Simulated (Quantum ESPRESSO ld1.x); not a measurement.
**Mo in [Kr] 4d5 5s1: an all-electron calculation**

Aim: the levels, the sizes of the orbitals and the parts of the energy of neutral molybdenum.

Method: Dirac Kohn-Sham, PW91, spin-unpolarised, spherical densities, point nucleus; open shells are shared between the two j in proportion to 2j + 1. Code: Quantum ESPRESSO ld1.x 7.5.

## Step 1: The system

```
element       : molybdenum (Z = 42)
charge        : 0
electrons     : 42
configuration : [Kr] 4d5 5s1
```

Outer shells as boxes (Hund's rule):

Mo
```
[Kr] core
4d [↑ ][↑ ][↑ ][↑ ][↑ ]
5s [↑ ]
```

## Step 2: The run

Contents of ld1.in:

```fortran
 &input
    zed=42.0,
    iswitch=1,
    rel=2,
    dft='PW91',
    config='[Kr] 4d5 5s1 5p0 6s0',
    rel_dist='average',
    verbosity='high',
    lsmall=.true.,
    prefix='ld1',
    max_out_wfc=37,
    file_charge='ld1.rho',
 /
```

The run is started by

```console
$ OMP_NUM_THREADS=1 ld1.x < ld1.in > ld1.out
```

**Question.** What will this run give?

**Answer**, as computed:

```
                        quantity                   value
                    total energy        -4049.91 hartree
exchange-correlation share of it                  3.07 %
                            −T/E                  1.0369
          highest occupied level        4d5/2, -3.721 eV
    most extended occupied level  5s1/2, <r> = 3.59 bohr
 radius at density 0.001 e/bohr³               4.70 bohr
    maxima of the radial density                       4
         ionisation energy, NIST         7.092 (exp.) eV
```

5 principal shells are occupied and 4 maxima appear in the radial density; where shells overlap, one shows as a shoulder or not at all. Relativity lifts −T/E to 1.037. The top level binds by 3.721 eV, 52 % of the NIST ionisation energy of 7.092 eV; the potential of a semilocal functional falls off too fast, so its top eigenvalue is too shallow. Spin polarisation and multiplet splitting are left out. Sharing an open shell by 2j + 1 raises it above the true ground level by a part of the spin-orbit splitting, which enters the differences from NIST.

**Sources of the measured values.**

NIST reports: ionisation energy of Mo 7.09243 eV.

The run behind this took 0.92 s on one thread of Intel Xeon at 2.6 GHz. The host was shared with other jobs, which can slow a run.
